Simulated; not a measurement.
**C7H5ClO2: a ladder of functionals and wavefunction methods**

How much do the methods differ for C7H5ClO2? The plan is to run it at one geometry with functionals of several rungs and with coupled cluster, and see how far each lands from CCSD(T) at the basis-set limit for the atomisation energy.

Program: an electronic-structure code, Gaussian basis. Level of theory: functionals in def2-TZVPP, the program's frozen cores in correlated methods. These are calculated values, not measurements.

The runs, in order: LDA (SPW92), PBE-D4, revPBE-D4, BLYP-D4, r2SCAN-D4, B97M-V, PBE0-D4, B3LYP-D4, r2SCANh-D4, r2SCAN0-D4, HSE06-D4, BHLYP-D4, CAM-B3LYP-D4, LC-ωPBE, ωB97X-V, ωB97M-V, B2PLYP, PBE-QIDH; CCSD(T)/def2-SVP; CCSD(T)/def2-TZVPP; MP2/def2-QZVPP; extrapolation to the limit; RPA on PBE.

## 1. Structure used throughout

All runs share one geometry, relaxed beforehand with PBE0-D4 in a triple-zeta def2 set.

SMILES `O=C(O)c1ccc(Cl)cc1`, 15 atoms, charge 0, spin multiplicity 1.

Atoms are counted from 1 here; the program's logs count them from 0.

Bond lengths: O1–C2 1.204 Å, C2–O3 1.345 Å, C2–C4 1.479 Å, O3–H11 0.967 Å, C4–C5 1.391 Å, C4–C10 1.391 Å, C5–C6 1.381 Å, C5–H12 1.083 Å, C6–C7 1.388 Å, C6–H13 1.082 Å, C7–Cl8 1.723 Å, C7–C9 1.387 Å, C9–C10 1.383 Å, C9–H14 1.082 Å, C10–H15 1.082 Å. Angles: O1–C2–O3 122.3°, O1–C2–C4 124.7°, O3–C2–C4 113.0°, C2–O3–H11 106.2°, C2–C4–C5 118.0°, C2–C4–C10 122.2°, C5–C4–C10 119.8°, C4–C5–C6 120.4°, C4–C5–H12 118.7°, C6–C5–H12 120.9°, C5–C6–C7 119.1°, C5–C6–H13 121.1°, C7–C6–H13 119.9°, C6–C7–Cl8 119.4°, C6–C7–C9 121.3°, Cl8–C7–C9 119.4°, C7–C9–C10 119.2°, C7–C9–H14 119.9° and more.

## 2. LDA

This LDA is Slater exchange with PW92 correlation.

File in.yaml:

```yaml
crystal:
  periodic: [false, false, false]
  atoms:
    - {symbol: O, position_ang: [2.972844, -0.251564, -0.284215]}
    - {symbol: C, position_ang: [1.909584, -0.699228, -0.627308]}
    - {symbol: O, position_ang: [1.807279, -1.733574, -1.480337]}
    - {symbol: C, position_ang: [0.597123, -0.191575, -0.173698]}
    - {symbol: C, position_ang: [0.582810, 0.880330, 0.713130]}
    - {symbol: C, position_ang: [-0.614832, 1.395158, 1.169637]}
    - {symbol: C, position_ang: [-1.803309, 0.828012, 0.731123]}
    - {symbol: Cl, position_ang: [-3.301963, 1.464128, 1.295614]}
    - {symbol: C, position_ang: [-1.808088, -0.240884, -0.152747]}
    - {symbol: C, position_ang: [-0.603284, -0.748652, -0.603609]}
    - {symbol: H, position_ang: [2.712428, -1.983603, -1.710328]}
    - {symbol: H, position_ang: [1.527281, 1.300483, 1.036343]}
    - {symbol: H, position_ang: [-0.637351, 2.228726, 1.859528]}
    - {symbol: H, position_ang: [-2.748406, -0.665364, -0.479685]}
    - {symbol: H, position_ang: [-0.592125, -1.582382, -1.293430]}
basis:
  gaussian: {orbitals: def2-TZVPP}
hamiltonian: {xc: lda}
output: {orbitals: {seedname: orbitals}}
```

The run is started by

```
$ dft run in.yaml --threads 2 --pin off --events-out ev --progress --plain --max-ram 32768MiB --backend cuda --devices 0, --max-vram 18GiB
```

The runs that follow: PBE-D4 (GGA); revPBE-D4 (GGA); BLYP-D4 (GGA); r2SCAN-D4 (meta-GGA); B97M-V (meta-GGA); PBE0-D4 (hybrid); B3LYP-D4 (hybrid); r2SCANh-D4 (hybrid); r2SCAN0-D4 (hybrid); HSE06-D4 (hybrid); BHLYP-D4 (hybrid); CAM-B3LYP-D4 (range-separated); LC-ωPBE (range-separated); ωB97X-V (range-separated); ωB97M-V (range-separated); B2PLYP (double hybrid); PBE-QIDH (double hybrid); CCSD(T) in def2-SVP; CCSD(T) in def2-TZVPP; MP2 in def2-QZVPP; RPA on PBE orbitals.

**Question.** What will the summary of the whole plan be? Wanted: atomisation energy, CCSD(T)/CBS; farthest beyond LDA; mean size of error, GGA; mean size of error, meta-GGA; mean size of error, hybrid; mean size of error, range-separated; mean size of error, double hybrid; gap, smallest and largest; T1 diagnostic.

**Answer**, as computed:

| quantity | value |
| --- | --- |
| atomisation energy, CCSD(T)/CBS | 1729.6 kcal/mol |
| functionals within 8.6 kcal/mol (0.5 %) | B3LYP-D4, r2SCANh-D4, ωB97X-V, B2PLYP |
| farthest beyond LDA | PBE-D4 (+88.9 kcal/mol) |
| mean size of error, GGA | 47.2 kcal/mol |
| mean size of error, meta-GGA | 20.6 kcal/mol |
| mean size of error, hybrid | 29.0 kcal/mol |
| mean size of error, range-separated | 10.8 kcal/mol |
| mean size of error, double hybrid | 11.2 kcal/mol |
| gap, smallest and largest | 3.88 eV (LDA (SPW92)), 10.31 eV (LC-ωPBE) |
| T1 diagnostic | 0.0132 |
| triples share of the correlation energy | 4.9 % |

**Reading.** LDA overbinds by 320.1 kcal/mol (19 %). PBE-D4 is off by +88.9 kcal/mol. Double hybrids carry the basis error of their MP2 part in triple zeta, and no dispersion term here, so their miss is partly the set-up's. Taken by rung, range-separated functionals do best (10.8 kcal/mol on average) and GGA ones worst beyond LDA (47.2 kcal/mol). The gap between the best rungs is small, so their order is not settled. Misses under about 8.6 kcal/mol are within the doubt on the reference itself, which lacks core-valence correlation, relativity and higher excitations. Hartree-Fock recovers 71 % of the binding; the rest is correlation. CCSD(T) in def2-SVP is off by -67.8 kcal/mol, which most functionals beat. Orbital gaps span 3.9 to 10.3 eV; exact exchange widens them. Against the measured enthalpy of formation, CCSD(T)/CBS is off by +10.4 kcal/mol and PBE-D4 by -78.5 kcal/mol. Left out at every level are anharmonicity, which would lower the calculated values a little, and the spin-orbit lowering of the O, C, Cl atoms, which would raise them by several kJ/mol an atom or more for Cl, Br and I; core-valence correlation, missing in the reference, would lower it. The restricted reference is unstable towards a spin-broken one.

**Sources of the measured values.**

From CRC Handbook of Chemistry and Physics, for the gas of C7H5ClO2 at 298.15 K: enthalpy of formation -341 kJ/mol.

Cost: 23 of the runs behind this (inputs of 15 atoms) took 5.5 s to 2.5 min of wall time each (median 9 s), on one NVIDIA H100 GPU, with 2 threads of AMD EPYC 7R13. Among them: PBE0-D4/def2-TZVPP single point, 6.5 s; r2SCANh-D4/def2-TZVPP single point, 7 s; B3LYP-D4/def2-TZVPP single point, 9 s; MP2/def2-QZVPP single point, 9 s; wB97X-V/def2-TZVPP single point, 13 s; PBE0-D4/def2-TZVP vibrational analysis, 2.5 min. Each time covers all that its run computed. The hosts and some GPUs were shared, so the times are rough. The program was a development build.
